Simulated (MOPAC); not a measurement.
# PM6-ORG run of C2H4I2 (SMILES ICCI)

Wanted: a geometry optimisation of C2H4I2. 

The calculation is run with MOPAC 23.2.5.

2 further runs of the same task are left out: 1 that didn't finish, 1 set aside as unsound or not needed.

**What was measured.**

Active Thermochemical Tables quotes, for the gas at 298.15 K: heat of formation 17.5 kcal/mol.

The runs below are set against these values where they give the same quantity.

## 1. Starting point

C2H4I2 has 8 atoms, charge 0, and is taken as a singlet. As SMILES, `ICCI`. All atoms were displaced at random from a relaxed shape. The run starts from this shape.

Bond lengths: I1–C2 2.175 Å, C2–C3 1.521 Å, C3–I4 2.151 Å, C2–H5 1.077 Å, C2–H6 1.083 Å, C3–H7 1.091 Å, C3–H8 1.088 Å. Some angles: I1–C2–C3 109.5°, C2–C3–I4 109.5°, I1–C2–H5 106.7°, I1–C2–H6 106.9°, C3–C2–H5 111.0°, C3–C2–H6 112.3°, C2–C3–H7 112.9°, C2–C3–H8 112.0°, I4–C3–H7 105.2°, I4–C3–H8 107.3°.

## 2. A geometry optimisation at PM6-ORG

Contents of run.mop:

```
PM6-ORG EF CYCLES=300 GNORM=0.01 DISP PRECISE BONDS AUX(PRECISION=6) T=10M THREADS=1
1,2-diiodoethane, PM6-ORG

I     -1.446601     1.736201    -1.131676
C      0.254134     0.564777    -0.448360
C     -0.233565    -0.568407     0.441253
I      1.451490    -1.715142     1.129222
H      0.739484     0.181122    -1.329723
H      0.913950     1.244419     0.076550
H     -0.728414    -0.214081     1.346924
H     -0.893617    -1.249855    -0.092063
```

Launch:

```console
mopac run.mop
```

run.out:

```text
MOPAC v23.2.5
PM6-ORG CALCULATION RESULTS
[...]
 *  GNORM      - EXIT WHEN GRADIENT NORM DROPS BELOW 0.010
[...]
           Empirical Formula: C2 H4 I2  =     8 atoms
      MOLECULAR POINT GROUP   :   C2h
[...]
 CYCLE:     1 TIME:   0.008 TIME LEFT: 10.00M  GRAD.:    39.313 HEAT:  17.36312
[...]
 CYCLE:    40 TIME:   0.000 TIME LEFT: 10.00M  GRAD.:     0.006 HEAT:  16.26322
[...]
     SCF FIELD WAS ACHIEVED
[...]
                              SUM =         16.26322 KCAL/MOL = FINAL HEAT OF FORMATION
          TOTAL ENERGY            =       -789.84760 EV
          ELECTRONIC ENERGY       =      -2148.02227 EV
          CORE-CORE REPULSION     =       1358.17467 EV
          COSMO AREA              =        144.29 SQUARE ANGSTROMS
          COSMO VOLUME            =        138.27 CUBIC ANGSTROMS
          GRADIENT NORM           =          0.00559          =       0.00198 PER ATOM
          IONIZATION POTENTIAL    =          9.512440 EV
          HOMO LUMO ENERGIES (EV) =         -9.512 -0.918
          NO. OF FILLED LEVELS    =         13
          MOLECULAR WEIGHT        =        281.8626         POINT GROUP:  C2h
[...]
                             CARTESIAN COORDINATES
   1    I       -1.457593218     1.750546605    -1.143980067
   2    C        0.242279618     0.572236144    -0.449920837
   3    C       -0.232871140    -0.561234394     0.446749049
   4    I        1.467034919    -1.739363026     1.141041375
   5    H        0.746037275     0.212081123    -1.367054735
   6    H        0.902638645     1.287877732     0.075822618
   7    H       -0.736747579    -0.201082567     1.363820879
   8    H       -0.893083973    -1.276969611    -0.079046715
           Empirical Formula: C2 H4 I2  =     8 atoms
      MOLECULAR POINT GROUP   :   C2h
[...]
              NET ATOMIC CHARGES AND DIPOLE CONTRIBUTIONS
  ATOM NO.   TYPE          CHARGE      No. of ELECS.   s-Pop       p-Pop       d-Pop
    1          I          -0.128242        7.1282     1.90060     5.17973     0.04791
    2          C          -0.079814        4.0798     1.00861     3.07120
    3          C          -0.079809        4.0798     1.00861     3.07120
    4          I          -0.128246        7.1282     1.90060     5.17973     0.04791
    5          H           0.104025        0.8960     0.89597
    6          H           0.104029        0.8960     0.89597
    7          H           0.104030        0.8960     0.89597
    8          H           0.104026        0.8960     0.89597
 DIPOLE           X         Y         Z       TOTAL
 POINT-CHG.    -0.000    -0.000    -0.000     0.000
 HYBRID         0.000     0.000     0.000     0.000
 SUM           -0.000    -0.000    -0.000     0.000
[...]
 * JOB ENDED NORMALLY *
[...]
```

Wall time 0.18 s (1 thread of Arm Neoverse V1, shared host).

Steps, from the record of the run:

```
step  energy from the first frame kept (eV)  largest force (eV/Å)
   0                                 0.0000                0.8988
   2                                -0.0394                0.3575
   4                                -0.0446                0.1208
   6                                -0.0461                0.2319
   8                                -0.0473                0.0373
  10                                -0.0476                0.0188
  12                                -0.0476                0.0260
  14                                -0.0477                0.0064
  16                                -0.0476                0.0196
  18                                -0.0477                0.0032
  20                                -0.0477                0.0026
  22                                -0.0477                0.0025
  24                                -0.0477                0.0038
  26                                -0.0477                0.0035
  28                                -0.0477                0.0026
  30                                -0.0477                0.0030
  32                                -0.0477                0.0044
  34                                -0.0477                0.0009
  36                                -0.0477                0.0006
  38                                -0.0477                0.0003
  39                                -0.0477                0.0002
```

After the run. Bond lengths: I1–C2 2.182 Å, C2–C3 1.521 Å, C3–I4 2.182 Å, C2–H5 1.107 Å, C2–H6 1.107 Å, C3–H7 1.107 Å, C3–H8 1.107 Å. Some angles: I1–C2–C3 110.3°, C2–C3–I4 110.3°, I1–C2–H5 105.5°, I1–C2–H6 105.5°, C3–C2–H5 112.8°, C3–C2–H6 112.8°, C2–C3–H7 112.8°, C2–C3–H8 112.8°, I4–C3–H7 105.5°, I4–C3–H8 105.5°.

## 3. Outcome

Level: PM6-ORG.

| quantity | value |
| --- | --- |
| total energy at the end | -29.02636 Eh |
| dipole moment | 0.00 D |
| HOMO energy | -9.51 eV |
| LUMO energy | -0.92 eV |
| HOMO–LUMO gap | 8.59 eV |
| dispersion energy | -75.26 kJ/mol |
| heat of formation | 16.3 kcal/mol |

What this shows: At the final geometry: Bond lengths: I1–C2 2.182 Å, C2–C3 1.521 Å, C3–I4 2.182 Å, C2–H5 1.107 Å, C2–H6 1.107 Å, C3–H7 1.107 Å, C3–H8 1.107 Å. Some angles: I1–C2–C3 110.3°, C2–C3–I4 110.3°, I1–C2–H5 105.5°, I1–C2–H6 105.5°, C3–C2–H5 112.8°, C3–C2–H6 112.8°, C2–C3–H7 112.8°, C2–C3–H8 112.8°, I4–C3–H7 105.5°, I4–C3–H8 105.5°. The optimisation took 39 steps and changed the energy by -0.048 eV. The measured heat of formation at 298 K is 17.5 kcal/mol (Active Thermochemical Tables); the method is off by -1.2 kcal/mol.
